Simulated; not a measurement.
# BGeC (doublet): one geometry, many settings, part 2 of 2

Gaussian basis; the settings change from run to run. Earlier steps stand in the parts before.

## Step 4: CASCI(9,5)/STO-3G

Input file in.yaml:

```yaml
crystal:
  periodic: [false, false, false]
  atoms:
    - {symbol: B, position_ang: [0.000000, 0.000000, 1.564300]}
    - {symbol: C, position_ang: [0.000000, 0.000000, 0.167100]}
    - {symbol: Ge, position_ang: [0.000000, 0.000000, -1.731400]}
basis:
  gaussian: {orbitals: STO-3G}
magnetization: {spin_polarized: false, initial_magnetization: 1}
correlation: {active_space: {window: {electrons: 9, orbitals: 5}, fixed_orbitals: true}}
```

Launch:

```
$ dft run in.yaml --threads 1 --pin off --events-out ev --progress --plain --max-ram 2393MiB
```

Standard output:

```text
Functional definition: HF
  name "HF"
  cite "Fock, Z. Phys. 61, 126 (1930) doi:10.1007/BF01340294"
  parent pbe
  exchange = exact_x
  correlation = 0
305 factors; integrals over basis functions are off by at most 7.7e-5 eV
mean field evaluation 1: about -57501.3518 eV, gradient 2.1e1 eV
mean field evaluation 2: about -57501.3677 eV, gradient 2.0e1 eV
mean field evaluation 4: about -57504.2260 eV, gradient 3.7e0 eV
mean field evaluation 8: about -57504.5259 eV, gradient 2.0e-1 eV
mean field evaluation 16: about -57502.9338 eV, gradient 2.9e0 eV
mean field evaluation 32: about -57496.1349 eV, gradient 8.4e0 eV
mean field evaluation 64: about -57501.0389 eV, gradient 6.3e0 eV
mean field -57504.52472916 eV, -2113.2523058299 hartree, gradient 2.5e-6 eV, S^2 0.750000; 6 other end points of the search recorded, 0 dependent functions left out
reference -57504.52472916 eV, -2113.2523058299 hartree; 22, 21 occupied and 6, 7 virtual orbitals, 305 factors
state -57504.52472916 eV, -2113.2523058299 hartree
Total energy: -57504.52472916 eV, -2113.2523058299 hartree
```

Wall time 0.54 s (1 thread of Arm Neoverse V2, shared host).

From the report: 3 determinants; active occupations 2.00, 2.00, 2.00, 2.00, 1.00. With so small a space the active step adds no correlation: the energy is the mean field's.

## Step 5: BCCD(T)/cc-pVDZ

in.yaml, as its differences from that of step 4:

```diff
@@ -7,4 +7,5 @@
 basis:
-  gaussian: {orbitals: STO-3G}
+  gaussian: {orbitals: cc-pVDZ}
 magnetization: {spin_polarized: false, initial_magnetization: 1}
-correlation: {active_space: {window: {electrons: 9, orbitals: 5}, fixed_orbitals: true}}
+hamiltonian: {xc: {name: B3LYP}}
+correlation: {method: bccd_t, electrons: outside_noble_gas}
```

Launched as before.

Standard output:

```text
Functional definition: B3LYP
  name "B3LYP"
  cite "Stephens, Devlin, Chabalowski & Frisch, J. Phys. Chem. 98, 11623 (1994) doi:10.1021/j100096a001"
  cite "Becke, Phys. Rev. A 38, 3098 (1988) doi:10.1103/PhysRevA.38.3098"
  cite "Lee, Yang & Parr, Phys. Rev. B 37, 785 (1988) doi:10.1103/PhysRevB.37.785"
  cite "Vosko, Wilk & Nusair, Can. J. Phys. 58, 1200 (1980) doi:10.1139/p80-159"
  parameter a0 = 0.2
  parameter ax = 0.72
  parameter ac = 0.81
  exchange = (1 - a0 - ax)*slater_x + ax*b88_x + a0*exact_x
  correlation = (1 - ac)*vwn_rpa_c + ac*lyp_c
597 factors; integrals over basis functions are off by at most 7.4e-4 eV
mean field evaluation 1: about -58214.7092 eV, gradient 6.2e1 eV
mean field evaluation 2: about -58214.7441 eV, gradient 6.2e1 eV
mean field evaluation 4: about -58202.3099 eV, gradient 6.7e1 eV
mean field evaluation 8: about -58226.9973 eV, gradient 1.1e0 eV
mean field evaluation 16: about -58227.0096 eV, gradient 2.9e-4 eV
mean field evaluation 32: about -58203.5367 eV, gradient 2.0e1 eV
mean field -58227.00955514 eV, -2139.8031334667 hartree, gradient 1.7e-6 eV, S^2 0.750000; 2 other end points of the search recorded, 0 dependent functions left out
mean field evaluation 64: about -58170.2000 eV, gradient 2.4e0 eV
mean field evaluation 96: about -58170.6280 eV, gradient 4.6e-1 eV
unrestricted determinant -58170.63195104 eV, -2137.7312947301 hartree, S^2 1.4123
16 core orbitals not correlated: weight in the atoms' cores, before any rotation towards them, 0.999 or more for the frozen orbitals, at most 0.000 for the correlated occupied ones
reference -58169.58119765 eV, -2137.6926802553 hartree; 6, 5 occupied and 33, 34 virtual orbitals, 597 factors
second order -7.90189110 eV of doubles, -0.42108850 eV of singles
cycle   1  -7.44267551 eV  change    8.7e-1 eV  update   1.7e-1
cycle   2  -7.87041529 eV  change   -4.3e-1 eV  update   1.0e-1
cycle   3  -7.99976824 eV  change   -1.3e-1 eV  update   3.1e-2
cycle   4  -8.04503552 eV  change   -4.5e-2 eV  update   1.7e-2
cycle   5  -8.04969594 eV  change   -4.7e-3 eV  update   1.1e-2
cycle   6  -8.05513111 eV  change   -5.4e-3 eV  update   7.6e-3
cycle   7  -8.05148123 eV  change    3.6e-3 eV  update   4.5e-3
cycle   8  -8.05230497 eV  change   -8.2e-4 eV  update   2.7e-3
cycle   9  -8.05245475 eV  change   -1.5e-4 eV  update   1.5e-3
cycle  10  -8.05222426 eV  change    2.3e-4 eV  update   8.1e-4
cycle  11  -8.05198186 eV  change    2.4e-4 eV  update   4.7e-4
cycle  12  -8.05184712 eV  change    1.3e-4 eV  update   2.7e-4
cycle  13  -8.05181090 eV  change    3.6e-5 eV  update   1.3e-4
cycle  14  -8.05177894 eV  change    3.2e-5 eV  update   6.2e-5
cycle  15  -8.05182833 eV  change   -4.9e-5 eV  update   2.7e-5
cycle  16  -8.05181990 eV  change    8.4e-6 eV  update   9.9e-6
perturbative correction -0.64812315 eV, -0.0238180865 hartree
Total energy: -58178.28114070 eV, -2138.0123972655 hartree
```

Run time: 4.8 s. Hardware: 1 thread of Arm Neoverse V2, shared host.

From the report: correlation -8.6999 eV; largest double amplitude 0.08.

## Step 6: CCSD on ROHF/cc-pVDZ

in.yaml, as its differences from that of step 5:

```diff
@@ -9,3 +9,3 @@
 magnetization: {spin_polarized: false, initial_magnetization: 1}
-hamiltonian: {xc: {name: B3LYP}}
-correlation: {method: bccd_t, electrons: outside_noble_gas}
+correlation: {method: ccsd, electrons: outside_noble_gas}
+scf: {lower_state_search: light}
```

Same command.

Standard output:

```text
Functional definition: HF
  name "HF"
  cite "Fock, Z. Phys. 61, 126 (1930) doi:10.1007/BF01340294"
  parent pbe
  exchange = exact_x
  correlation = 0
597 factors; integrals over basis functions are off by at most 7.4e-4 eV
mean field evaluation 1: about -58165.2980 eV, gradient 3.2e1 eV
mean field evaluation 2: about -58165.3451 eV, gradient 3.2e1 eV
mean field evaluation 4: about -58169.9127 eV, gradient 4.8e0 eV
mean field evaluation 8: about -58170.2854 eV, gradient 1.2e0 eV
mean field evaluation 16: about -58165.2980 eV, gradient 3.2e1 eV
mean field evaluation 32: about -58169.0470 eV, gradient 1.7e-1 eV
mean field evaluation 64: about -58166.4305 eV, gradient 1.5e0 eV
mean field evaluation 96: about -58166.1932 eV, gradient 1.0e0 eV
mean field evaluation 128: about -58169.0472 eV, gradient 9.6e-3 eV
mean field evaluation 160: about -58166.0977 eV, gradient 2.1e0 eV
mean field evaluation 192: about -58163.0959 eV, gradient 1.4e-1 eV
mean field evaluation 224: about -58163.0970 eV, gradient 9.0e-2 eV
mean field evaluation 256: about -58163.0974 eV, gradient 6.1e-3 eV
mean field evaluation 288: about -58163.0974 eV, gradient 3.0e-3 eV
mean field evaluation 320: about -58164.9414 eV, gradient 7.4e0 eV
mean field evaluation 352: about -58169.0472 eV, gradient 1.1e-3 eV
mean field evaluation 384: about -58166.2047 eV, gradient 9.3e-2 eV
mean field evaluation 416: about -58165.2777 eV, gradient 5.5e-3 eV
mean field evaluation 448: about -58165.9982 eV, gradient 4.7e0 eV
mean field evaluation 480: about -58163.7952 eV, gradient 5.7e-2 eV
mean field evaluation 512: about -58163.7952 eV, gradient 7.0e-3 eV
mean field -58170.29282764 eV, -2137.7188321752 hartree, gradient 5.0e-6 eV, S^2 0.750000; 7 other end points of the search recorded, 0 dependent functions left out
mean field evaluation 544: about -58170.6196 eV, gradient 1.6e-1 eV
mean field evaluation 576: about -58170.3310 eV, gradient 1.4e0 eV
mean field evaluation 608: about -58170.5707 eV, gradient 1.4e0 eV
mean field evaluation 640: about -58170.6204 eV, gradient 2.3e-3 eV
mean field evaluation 672: about -58170.6203 eV, gradient 5.4e-3 eV
mean field evaluation 704: about -58170.6204 eV, gradient 1.2e-3 eV
mean field evaluation 736: about -58164.1953 eV, gradient 1.3e1 eV
mean field evaluation 768: about -58169.2597 eV, gradient 8.1e-1 eV
mean field evaluation 800: about -58166.7244 eV, gradient 1.3e1 eV
mean field evaluation 832: about -58169.0814 eV, gradient 5.0e0 eV
mean field evaluation 864: about -58170.3162 eV, gradient 4.3e-1 eV
determinant -58170.29282764 eV, -2137.7188321752 hartree, with singles and doubles -58177.85470003 eV, -2137.9967258598 hartree
determinant -58169.04721500 eV, -2137.6730567550 hartree, with singles and doubles -58176.34764870 eV, -2137.9413427449 hartree
determinant -58166.20426647 eV, -2137.5685803236 hartree, with singles and doubles -58173.03197282 eV, -2137.8194939039 hartree
unrestricted determinant -58170.63195104 eV, -2137.7312947302 hartree, S^2 1.4123
16 core orbitals not correlated: weight in the atoms' cores, before any rotation towards them, 0.999 or more for the frozen orbitals, at most 0.000 for the correlated occupied ones
reference -58170.29282764 eV, -2137.7188321752 hartree; 6, 5 occupied and 33, 34 virtual orbitals, 597 factors
second order -7.15280511 eV of doubles, -0.03415350 eV of singles
cycle   1  -7.56290922 eV  change   -1.0e-3 eV  update   3.7e-3
cycle   2  -7.56381371 eV  change   -9.0e-4 eV  update   2.6e-3
cycle   3  -7.56440684 eV  change   -5.9e-4 eV  update   1.9e-3
cycle   4  -7.56591633 eV  change   -1.5e-3 eV  update   5.8e-4
cycle   5  -7.56658545 eV  change   -6.7e-4 eV  update   2.5e-4
cycle   6  -7.56664886 eV  change   -6.3e-5 eV  update   1.4e-4
cycle   7  -7.56671647 eV  change   -6.8e-5 eV  update   9.1e-5
cycle   8  -7.56660138 eV  change    1.2e-4 eV  update   3.9e-5
cycle   9  -7.56656354 eV  change    3.8e-5 eV  update   1.7e-5
cycle  10  -7.56658161 eV  change   -1.8e-5 eV  update   9.9e-6
cycle  11  -7.56658109 eV  change    5.2e-7 eV  update   6.4e-6
Total energy: -58177.85940873 eV, -2137.9968989015 hartree
```

Run time: 11 s. Hardware: 1 thread of Arm Neoverse V2, shared host.

From the report: correlation -7.5666 eV; T1 0.039; largest double amplitude 0.08.

## Step 7: All runs side by side

```
                              level         correlated  functions  energy (eV)    time
              BCCD(T) on UHF/6-31G*  outside noble gas         65  -58171.3468    10 s
                CCSDT on UHF/STO-3G            valence         28  -57510.4054    23 s
                  CASCI(9,5)/STO-3G                            28  -57504.5247  0.54 s
BCCD(T)/cc-pVDZ (on B3LYP orbitals)  outside noble gas         55  -58178.2811   4.8 s
               CCSD on ROHF/cc-pVDZ  outside noble gas         55  -58177.8594    11 s
```

## Step 8: Outcome

What follows sums up all 2 parts.

| quantity | value |
| --- | --- |
| runs | 5 |
| quickest | CASCI(9,5)/STO-3G, 0.54 s |
| slowest | CCSDT on UHF/STO-3G, 23 s |

In words: Total energies in different bases, with other cores or another treatment of relativity can't be set against each other. «valence» and «outside noble gas» are the program's key words; the logs give how many orbitals each freezes, and for Ga to Kr the 3d shell needn't follow the word's plain sense. CCSDT on UHF/STO-3G took 42 times as long as CASCI(9,5)/STO-3G; the jobs differ in more than the method.
